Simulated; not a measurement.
# TiSi2: other elements on the same sites, part 2 of 2

What happens to the structure of TiSi2 under Si → Sn? Each swap replaces an element on all its sites; cell and atoms are relaxed again.

DFT PBEsol, scalar-relativistic, plane waves, PAW.

## (5) The relaxation (TiSn2)

input.yaml

```yaml
crystal:
  lattice:
    - [1.9943792468, -7.538150547, 0.0]
    - [1.9943792468, 7.538150547, 0.0]
    - [0.0, 0.0, 4.123179751]
  atoms:
    - { symbol: Ti, position: [0.8967884306, 0.1032115694, 0.75] }
    - { symbol: Ti, position: [0.1032115694, 0.8967884306, 0.25] }
    - { symbol: Sn, position: [0.5675077008, 0.4324922992, 0.75] }
    - { symbol: Sn, position: [0.4324922992, 0.5675077008, 0.25] }
    - { symbol: Sn, position: [0.2495334554, 0.7504665446, 0.75] }
    - { symbol: Sn, position: [0.7504665446, 0.2495334554, 0.25] }
basis:
  ecutwfc: 420
kpoints:
  mp_grid: { grid: [10, 10, 10] }
hamiltonian:
  xc: pbesol
scf:
  occupations: { method: gaussian, width: 0.1 }
output:
  forces: true
  stress: true
  eigenvalues: true
relax:
  adjacent_minimum: "off"
  f_tol: 0.01
  max_steps: 60
  cell: { stress_tol: 0.1 }
```

Started as:

```bash
> dft run input.yaml --threads 1 --pin off --max-ram 2560MiB --backend cpu --events-out ev --progress --plain --runs-dir out
```

The program printed:

```text
Warning: RAYON_NUM_THREADS=1 ignored (pool sized by the plan → 1); use --threads N
Engine: dft, x86_64-unknown-linux-gnu
Pseudopotentials: kind: paw
Pseudopotential: Ti, paw, valence charge 12, recommended cutoff 420 eV (normal), Ti.paw
Pseudopotential: Sn, paw, valence charge 14, recommended cutoff 420 eV (normal), Sn.paw
Functional definition: PBEsol
  exchange = pbesol_x
  correlation = pbesol_c
Crystal: 6 atoms, lattice volume = 123.975 Å³
Basis set: ecut = 420 eV, 2415 PW (Γ), exchange–correlation on 108×108×60 points (8 copies of the dense FFT grid, shifted against one another)
Bands: 48, of which v1, the nominal top of the filled ones, is band 40 counted from 1 (39 counted from 0)
Symmetry: 8 space group operations
Space group: Cmcm (ITA 63), of the structure as read, at distance tolerance 5.0e-5 Å
k-points: 186 of 1000
Non-local potential: Ti, projectors of the file, l = 0: 3, l = 1: 2, l = 2: 3, l = 3: 1
Non-local potential: Sn, projectors of the file, l = 0: 2, l = 1: 2, l = 2: 2, l = 3: 2
PAW form: soft (Blöchl's): semilocal exchange-correlation on the pseudo side does not see the compensation charge
PAW frozen core: Ti, regenerated for the run's functional, and the local potential with it (the file was generated under x = pbe(κ = 0.804, μ = 0.2195149727645171), c = pbe(β = 0.06672455060314922))
PAW frozen core: Sn, regenerated for the run's functional, and the local potential with it (the file was generated under x = pbe(κ = 0.804, μ = 0.2195149727645171), c = pbe(β = 0.06672455060314922))
PAW one-centre angular grid: Ti, 590 points (default); XC on 64 Gauss nodes
PAW one-centre angular grid: Sn, 590 points (default); XC on 64 Gauss nodes
Initial density: superposition of atomic densities (neutral atoms: chi_scale 0, normalization atom), corrected by the library's trained network
Initial wavefunctions: pseudopotential atomic-orbital guess
Functional: x = pbesol(κ = 0.804, μ = 0.12345679012345678), c = pbesol(β = 0.046)
SCF iter   1: F=—  HF=-28748.261990 eV  |F-HF|=—  |Δ(HF+E_count)|=         —  Δρ=6.23e-3  dr2=5.77e-2  ethr=1.77e-3  ⟨swp⟩=6.7  Hψ=36589  notcnv=0
preconditioner: auto → Kerker (q_TF=auto, 2.536 Å⁻¹)  [metal: Δε(μ)=0.002 eV  Ē_g=16.315 eV  σ=0.100 eV  W_gap=0.01  n_scr=40 (ndim 8)  ℏωp=26.7 eV  f_vac=0.000  D(μ)=2.61/eV (n_scr^D=14)]
SCF iter   2: F=—  HF=-28748.250507 eV  |F-HF|=—  |Δ(HF+E_count)|=   1.15e-2  Δρ=2.80e-3  dr2=2.03e-2  ethr=7.21e-5  ⟨swp⟩=2.3  Hψ=13913  notcnv=0  defer=222
SCF iter   3: F=—  HF=-28748.246954 eV  |F-HF|=—  |Δ(HF+E_count)|=   3.55e-3  Δρ=6.36e-4  dr2=3.87e-3  ethr=2.54e-5  ⟨swp⟩=2.0  Hψ=10060  notcnv=0  defer=222
SCF iter   4: F=—  HF=-28748.246322 eV  |F-HF|=—  |Δ(HF+E_count)|=   6.32e-4  Δρ=1.75e-4  dr2=8.24e-5  ethr=4.84e-6  ⟨swp⟩=2.0  Hψ=10314  notcnv=0  defer=222
SCF iter   5: F=—  HF=-28748.246356 eV  |F-HF|=—  |Δ(HF+E_count)|=   3.34e-5  Δρ=6.52e-5  dr2=1.06e-5  ethr=1.03e-7  ⟨swp⟩=2.2  Hψ=11772  notcnv=0  defer=232
SCF iter   6: F=—  HF=-28748.246354 eV  |F-HF|=—  |Δ(HF+E_count)|=   1.41e-6  Δρ=1.82e-5  dr2=6.08e-7  ethr=1.32e-8  ⟨swp⟩=2.0  Hψ=10168  notcnv=0  defer=247
SCF iter   7: F=-28748.246354 eV  HF=-28748.246354 eV  |F-HF|=3.78e-8  |Δ(HF+E_count)|=   1.03e-7  Δρ=5.16e-6  dr2=5.77e-8  ethr=1.25e-10  ⟨swp⟩=10.7  Hψ=41116  notcnv=0
SCF 1 converged in 7 iterations: F = -28748.246354 eV  dr2 = 5.77e-8
relax step   1: F+E_penalty+E_count = -28748.24635428 eV  Δ(F+E_penalty+E_count) = +0.000e0 eV  max|allowed force component| = 4.465e-2 eV/Å  Δτ_max = 0.0000 Å  P = +0.278 GPa  Ω = 123.975 Å³  (7 SCF iters, dr2 threshold 1.00e-7 eV, accepted)
Crystal: 6 atoms, lattice volume = 124.745 Å³
Basis set: ecut = 420 eV, 2435 PW (Γ), exchange–correlation on 108×108×60 points (8 copies of the dense FFT grid, shifted against one another)
Initial density: handed on by an earlier stage of this run
Initial wavefunctions: those handed on with the density
iter 1 solved again at ethr=5.16e-6 eV; its pass at ethr=3.10e-3 eV (dr2=4.13e-3 eV) is discarded
SCF iter   1: F=—  HF=-28748.247980 eV  |F-HF|=—  |Δ(HF+E_count)|=         —  Δρ=1.11e-3  dr2=4.13e-3  ethr=5.16e-6  ⟨swp⟩=2.0  Hψ=42480  notcnv=0
preconditioner: auto → Kerker (q_TF=auto, 2.534 Å⁻¹)  [metal: Δε(μ)=0.013 eV  Ē_g=16.319 eV  σ=0.100 eV  W_gap=0.07  n_scr=40 (ndim 8)  ℏωp=26.6 eV  f_vac=0.000  D(μ)=2.59/eV (n_scr^D=14)]
SCF iter   2: F=—  HF=-28748.247559 eV  |F-HF|=—  |Δ(HF+E_count)|=   4.20e-4  Δρ=6.05e-4  dr2=1.59e-3  ethr=5.16e-6  ⟨swp⟩=1.2  Hψ=8966  notcnv=0
SCF iter   3: F=—  HF=-28748.247291 eV  |F-HF|=—  |Δ(HF+E_count)|=   2.68e-4  Δρ=1.29e-4  dr2=1.35e-4  ethr=1.98e-6  ⟨swp⟩=2.0  Hψ=10043  notcnv=0
SCF iter   4: F=—  HF=-28748.247324 eV  |F-HF|=—  |Δ(HF+E_count)|=   3.30e-5  Δρ=4.70e-5  dr2=7.20e-6  ethr=1.69e-7  ⟨swp⟩=2.0  Hψ=10554  notcnv=0
iter 5 did not close the SCF: its close was put off for the readings that it lacked (scf_convergence_deferred on its scf_iter line)
SCF iter   5: F=-28748.247322 eV  HF=-28748.247323 eV  |F-HF|=4.20e-7  |Δ(HF+E_count)|=   1.23e-6  Δρ=1.43e-5  dr2=5.49e-7  ethr=9.00e-9  ⟨swp⟩=2.0  Hψ=10739  notcnv=0
SCF iter   6: F=-28748.247323 eV  HF=-28748.247323 eV  |F-HF|=1.37e-8  |Δ(HF+E_count)|=   7.42e-8  Δρ=3.91e-6  dr2=2.52e-8  ethr=6.87e-10  ⟨swp⟩=4.5  Hψ=33561  notcnv=0
SCF 2 converged in 6 iterations: F = -28748.247323 eV  dr2 = 2.52e-8
relax step   2: F+E_penalty+E_count = -28748.24732271 eV  Δ(F+E_penalty+E_count) = -9.684e-4 eV  max|allowed force component| = 3.676e-2 eV/Å  Δτ_max = 0.0119 Å  P = -0.340 GPa  Ω = 124.745 Å³  energy of the carried Pulay correction = -2.138e-4 eV  (6 SCF iters, dr2 threshold 6.00e-7 eV, accepted)
Crystal: 6 atoms, lattice volume = 124.283 Å³
Basis set: ecut = 420 eV, 2427 PW (Γ), exchange–correlation on 108×108×60 points (8 copies of the dense FFT grid, shifted against one another)
iter 1 solved again at ethr=3.04e-6 eV; its pass at ethr=3.10e-3 eV (dr2=2.43e-3 eV) is discarded
SCF iter   1: F=—  HF=-28748.248633 eV  |F-HF|=—  |Δ(HF+E_count)|=         —  Δρ=6.32e-4  dr2=2.50e-3  ethr=3.04e-6  ⟨swp⟩=2.4  Hψ=39381  notcnv=0
preconditioner: auto → Kerker (q_TF=auto, 2.535 Å⁻¹)  [metal: Δε(μ)=0.022 eV  Ē_g=16.308 eV  σ=0.100 eV  W_gap=0.12  n_scr=40 (ndim 8)  ℏωp=26.6 eV  f_vac=0.000  D(μ)=2.62/eV (n_scr^D=14)]
SCF iter   2: F=—  HF=-28748.248441 eV  |F-HF|=—  |Δ(HF+E_count)|=   1.92e-4  Δρ=3.35e-4  dr2=9.99e-4  ethr=3.04e-6  ⟨swp⟩=1.2  Hψ=8964  notcnv=0
SCF iter   3: F=—  HF=-28748.248295 eV  |F-HF|=—  |Δ(HF+E_count)|=   1.45e-4  Δρ=9.03e-5  dr2=1.01e-4  ethr=1.25e-6  ⟨swp⟩=2.0  Hψ=10081  notcnv=0
SCF iter   4: F=—  HF=-28748.248321 eV  |F-HF|=—  |Δ(HF+E_count)|=   2.60e-5  Δρ=3.86e-5  dr2=4.02e-6  ethr=1.26e-7  ⟨swp⟩=2.0  Hψ=10464  notcnv=0
iter 5 did not close the SCF: its close was put off for the readings that it lacked (scf_convergence_deferred on its scf_iter line)
SCF iter   5: F=-28748.248321 eV  HF=-28748.248321 eV  |F-HF|=6.05e-8  |Δ(HF+E_count)|=   7.27e-7  Δρ=8.62e-6  dr2=1.08e-7  ethr=5.03e-9  ⟨swp⟩=2.0  Hψ=10670  notcnv=0
SCF iter   6: F=-28748.248321 eV  HF=-28748.248321 eV  |F-HF|=4.63e-9  |Δ(HF+E_count)|=   1.55e-8  Δρ=2.29e-6  dr2=6.71e-9  ethr=1.35e-10  ⟨swp⟩=3.1  Hψ=31272  notcnv=0
SCF 3 converged in 6 iterations: F = -28748.248321 eV  dr2 = 6.71e-9
relax step   3: F+E_penalty+E_count = -28748.24832055 eV  Δ(F+E_penalty+E_count) = -9.978e-4 eV  max|allowed force component| = 3.757e-3 eV/Å  Δτ_max = 0.0053 Å  P = -0.017 GPa  Ω = 124.283 Å³  energy of the carried Pulay correction = -8.577e-5 eV  (6 SCF iters, dr2 threshold 6.00e-7 eV, accepted)
Initial wavefunctions: pseudopotential atomic-orbital guess (no wavefunctions were taken with the density)
iter 1 solved again at ethr=5.36e-8 eV; its pass at ethr=3.10e-3 eV (dr2=4.29e-5 eV) is discarded
SCF iter   1: F=—  HF=-28748.248372 eV  |F-HF|=—  |Δ(HF+E_count)|=         —  Δρ=4.73e-5  dr2=6.84e-8  ethr=5.36e-8  ⟨swp⟩=4.0  Hψ=60516  notcnv=0
preconditioner: auto → Kerker (q_TF=auto, 2.535 Å⁻¹)  [metal: Δε(μ)=0.018 eV  Ē_g=16.320 eV  σ=0.100 eV  W_gap=0.10  n_scr=40 (ndim 8)  ℏωp=26.6 eV  f_vac=0.000  D(μ)=2.61/eV (n_scr^D=14)]
SCF iter   2: F=—  HF=-28748.248421 eV  |F-HF|=—  |Δ(HF+E_count)|=   4.91e-5  Δρ=2.40e-5  dr2=1.94e-8  ethr=8.55e-11  ⟨swp⟩=2.1  Hψ=14402  notcnv=0
SCF iter   3: F=—  HF=-28748.248421 eV  |F-HF|=—  |Δ(HF+E_count)|=   5.42e-8  Δρ=4.69e-7  dr2=3.64e-10  ethr=2.43e-11  ⟨swp⟩=1.0  Hψ=8928  notcnv=0
iter 4 did not close the SCF: its close was put off for the readings that it lacked (scf_convergence_deferred on its scf_iter line)
SCF iter   4: F=-28748.248421 eV  HF=-28748.248421 eV  |F-HF|=5.09e-11  |Δ(HF+E_count)|=  5.46e-11  Δρ=2.16e-7  dr2=8.98e-11  ethr=1.00e-12  ⟨swp⟩=1.5  Hψ=9299  notcnv=0
iter 5 did not close the SCF: its close was put off for the readings that it lacked (scf_convergence_deferred on its scf_iter line)
SCF iter   5: F=-28748.248421 eV  HF=-28748.248421 eV  |F-HF|=3.64e-12  |Δ(HF+E_count)|=  1.82e-11  Δρ=4.73e-8  dr2=7.32e-12  ethr=1.00e-12  ⟨swp⟩=1.0  Hψ=8928  notcnv=0
iter 6 did not close the SCF: its close was put off for the readings that it lacked (scf_convergence_deferred on its scf_iter line)
SCF iter   6: F=-28748.248421 eV  HF=-28748.248421 eV  |F-HF|=0.00e0  |Δ(HF+E_count)|=  7.28e-12  Δρ=1.73e-8  dr2=1.09e-12  ethr=1.00e-12  ⟨swp⟩=1.0  Hψ=8928  notcnv=0
iter 7 did not close the SCF: its close was put off for the readings that it lacked (scf_convergence_deferred on its scf_iter line)
SCF iter   7: F=-28748.248421 eV  HF=-28748.248421 eV  |F-HF|=0.00e0  |Δ(HF+E_count)|=    0.00e0  Δρ=5.08e-9  dr2=7.64e-14  ethr=1.00e-12  ⟨swp⟩=1.0  Hψ=8928  notcnv=0
SCF iter   8: F=-28748.248421 eV  HF=-28748.248421 eV  |F-HF|=7.28e-12  |Δ(HF+E_count)|=    0.00e0  Δρ=2.11e-9  dr2=8.05e-15  ethr=1.00e-12  ⟨swp⟩=2.1  Hψ=20502  notcnv=0
SCF 4 converged in 8 iterations: F = -28748.248421 eV  dr2 = 8.05e-15
relax step   4: F+E_penalty+E_count = -28748.24842141 eV  Δ(F+E_penalty+E_count) = -1.009e-4 eV  max|allowed force component| = 3.752e-3 eV/Å  Δτ_max = 0.0000 Å  P = -0.018 GPa  Ω = 124.283 Å³  stress off target by 2.07e-2 GPa  SCF on the basis re-selected at this cell (its energy is not comparable with the rows above)  (8 SCF iters)
basis re-selected at this cell: Δ(F+E_penalty+E_count) = -1.009e-4 eV, ΔP = -0.000 GPa vs the last step (what re-selecting the basis moved, of the pressure what is left beyond the Pulay correction that the steps carried, after the strain that the cell walked since its last selection, with what the two solves' SCF thresholds leave and, on support functions, any second-order correction that the steps lacked; it is no measure of the basis error at this ecutwfc). This SCF's stress stands 2.07e-2 GPa from its target on what of the cell is left free (relax.cell.stress_tol is 1.00e-1 GPa) and its largest allowed force component is 3.75e-3 eV/Å (relax.f_tol is 1.00e-2 eV/Å): within both
SCF converged after 8 iterations
Free energy (F): -28748.248421 eV
Harris-Foulkes:  -28748.248421 eV  (|F-HF|=7.28e-12)
Internal energy: -28748.235387 eV  (E = F + TS)
E sigma→0 (E₀):  -28748.241904 eV
Entropy (-TS):   -0.013035 eV (-2.172 meV/atom)
Fermi energy:    13.883714 eV
--- Per-component energies (eV) ---
  E_band       = -485.444935
  E_kinetic    = 1301.736733
  E_local      = -4470.379422  (includes V_loc(G=0)·N_el)
  E_nonlocal   = -98.159406
  E_hartree    = 2594.396272
  E_xc         = -1713.128130
  E_vxc        = -635.030374  (∫ρ·V_xc dr)
  E_paw        = -18313.424710  (= ΣΔE_a)
  E_vpaw       = -1772.405235  (= ΣTr[D̂ρ^β])
  E_aug_tail   = 0.000225  (compensation charges beyond the density's cutoff)
  E_ewald      = -8050.695077
  E_core_change = 1.418128  (= ΣΔE_core)
  E_smearing   = -0.013035  (= −TS)
  E_closure    = -0.000000  (closes the sum)
  Σ components = -28748.248421   (vs F -28748.248421, Δ=0.00e0)
--- Forces (eV/Å), atoms counted from 1 ---
  atom   1  Ti     0.00000000     0.00208904     0.00000000
  atom   2  Ti     0.00000000    -0.00208904     0.00000000
  atom   3  Sn     0.00000000     0.00066487     0.00000000
  atom   4  Sn     0.00000000    -0.00066487     0.00000000
  atom   5  Sn     0.00000000    -0.00375174     0.00000000
  atom   6  Sn     0.00000000     0.00375174     0.00000000
  max |Σ_I F_I| component: 0.00e0 eV/Å
--- Stress (GPa, compression-positive) ---
       -0.020696       0.000000       0.000000
        0.000000      -0.012089       0.000000
        0.000000       0.000000      -0.020531
  P = ⅓ Tr σ = -0.0178 GPa (-0.178 kbar)
--- Band table (eV; the first three rows and the last of 186) ---
  k-point 0: bands = ["-43.2243", "-43.2227", "-19.6466", "-19.6396", "-19.6183", "-19.6155", "-19.5733", "-19.5527", "-8.2042", "-7.9873", "-7.8625", "-7.8601", "-7.7989", "-7.7976", "-7.7554", "-7.6687", "-7.6280", "-7.6203", "-7.6076", "-7.5767", "-7.5448", "-7.5410", "-7.5327", "-7.5311", "-7.5309", "-7.4676", "-7.4321", "-7.3252", "1.9125", "4.2868", "5.8045", "10.5150", "10.7329", "11.3161", "11.9421", "12.0763", "12.1349", "12.3867", "12.6281", "14.0818", "14.2268", "14.3662", "14.4469", "14.8878", "15.2706", "15.6447", "15.6796", "16.0772"]
  k-point 1: bands = ["-43.2242", "-43.2227", "-19.6475", "-19.6409", "-19.6183", "-19.6157", "-19.5726", "-19.5531", "-8.1849", "-7.9753", "-7.8565", "-7.8508", "-7.7962", "-7.7930", "-7.7492", "-7.6674", "-7.6299", "-7.6220", "-7.6099", "-7.5843", "-7.5481", "-7.5462", "-7.5373", "-7.5310", "-7.5305", "-7.4711", "-7.4376", "-7.3491", "2.0047", "4.3730", "5.8764", "9.2772", "11.0659", "11.3994", "11.8406", "11.9709", "12.3992", "12.5626", "12.5706", "14.0627", "14.2742", "14.3059", "14.3882", "15.1163", "15.1424", "15.3313", "15.6304", "16.2647"]
  k-point 2: bands = ["-43.2240", "-43.2227", "-19.6499", "-19.6444", "-19.6183", "-19.6161", "-19.5707", "-19.5542", "-8.1284", "-7.9409", "-7.8390", "-7.8243", "-7.7878", "-7.7797", "-7.7319", "-7.6654", "-7.6375", "-7.6256", "-7.6151", "-7.6033", "-7.5745", "-7.5555", "-7.5511", "-7.5301", "-7.5255", "-7.4786", "-7.4516", "-7.4177", "2.2810", "4.6308", "6.0430", "7.9905", "9.9583", "11.4651", "11.6263", "12.4373", "12.4838", "12.5249", "13.0399", "13.7625", "14.1908", "14.2968", "14.5875", "14.6848", "15.4067", "15.6475", "15.6811", "16.2855"]
  k-point 185: bands = ["-43.2231", "-43.2231", "-19.6548", "-19.6548", "-19.6178", "-19.6178", "-19.5614", "-19.5614", "-7.7902", "-7.7902", "-7.7532", "-7.7532", "-7.7451", "-7.7451", "-7.7081", "-7.7081", "-7.7039", "-7.7039", "-7.6780", "-7.6780", "-7.6237", "-7.6237", "-7.6198", "-7.6198", "-7.5236", "-7.5236", "-7.4770", "-7.4770", "4.4257", "4.4257", "5.5947", "5.5947", "10.8361", "10.8361", "11.1562", "11.1562", "12.3540", "12.3540", "13.4324", "13.4324", "14.0646", "14.0646", "14.5563", "14.5563", "15.5109", "15.5109", "16.1395", "16.1395"]
--- Relaxed structure (3 steps of the walk, 3 accepted, 1 SCFs on fresh bases) ---
  F+E_penalty+E_count = -28748.24842141 eV   max|allowed force component| = 3.752e-3 eV/Å   (the final SCF, on the basis selected at the relaxed cell)
  cell:  # Å, volume = 124.2834 Å³
    - [1.9931975894787242, -7.517986431228268, 0.0]
    - [1.9931975894787242, 7.517986431228268, 0.0]
    - [0.0, 0.0, 4.146974279045601]
  atoms:
    - { symbol: Ti, position: [0.8969628162710479, 0.10303718372895215, 0.7500000000000001] }
    - { symbol: Ti, position: [0.10303718372895215, 0.8969628162710479, 0.25] }
    - { symbol: Sn, position: [0.5674421502613864, 0.43255784973861355, 0.7500000000000001] }
    - { symbol: Sn, position: [0.43255784973861355, 0.5674421502613864, 0.25] }
    - { symbol: Sn, position: [0.2502646116555597, 0.7497353883444403, 0.7500000000000001] }
    - { symbol: Sn, position: [0.7497353883444403, 0.2502646116555597, 0.25] }
```

Wall time 81 s (1 thread of AMD EPYC 9R45 (Zen 5), shared host); peak memory 1.1 GiB.

Step by step:

| step | energy from step 1 (eV/cell) | largest force component (eV/Å) | pressure (GPa) | volume (Å³) |
| --- | --- | --- | --- | --- |
| 1 | 0.0000 | 0.0447 | 0.28 | 123.98 |
| 2 | -0.0010 | 0.0368 | -0.34 | 124.75 |
| 3 | -0.0020 | 0.0038 | -0.02 | 124.28 |
| 4 | -0.0021 | 0.0038 | -0.02 | 124.28 |

Step 1 is the start. Step 4 repeats the geometry before it on a plane-wave basis chosen anew for that cell, so its energy need not be comparable with the rows above.

Lengths and angles in the start's conventional setting:

|  | before | after | change |
| --- | --- | --- | --- |
| a (Å) | 3.989 | 3.986 | -0.1 % |
| b (Å) | 15.076 | 15.036 | -0.3 % |
| c (Å) | 4.123 | 4.147 | +0.6 % |
| volume (Å³/atom) | 20.66 | 20.71 | +0.2 % |
| shortest distance (Å) | 2.868 | 2.876 | +0.3 % |
| space group (0.01 Å) | Cmcm | Cmcm | same |

The run keeps the 8 symmetry operations of the start, so it could not have lowered the symmetry.

## (6) The crystals compared

| swap | formula | volume (Å³/atom) | a (Å) | b (Å) | c (Å) | gap (eV) | space group | ΔH_f (eV/atom) |
| --- | --- | --- | --- | --- | --- | --- | --- | --- |
| none | TiSi2 | 13.91 | 6.902 | 6.902 | 3.556 | metal | Cmcm (63) | -0.674 |
| Si → Sn | TiSn2 | 20.71 | 7.778 | 7.778 | 4.147 | metal | Cmcm (63) | -0.220 |

Lengths are those of the computed cell. ΔH_f is taken against the elements in their standard states, computed with the same functional; temperature and zero-point motion are left out.

## (7) What came out

This closing draws on all 2 parts.

| quantity | value |
| --- | --- |
| Si → Sn (TiSn2) | 20.71 Å³/atom, gap none (metal), ΔH_f -0.22 eV/atom |

Si → Sn changes the volume per atom by +48.9 %. Both are metals at this level. TiSi2 has the lowest formation energy in this structure (-0.67 eV/atom). A negative value alone does not show stability: other structures and competing compounds were not computed.
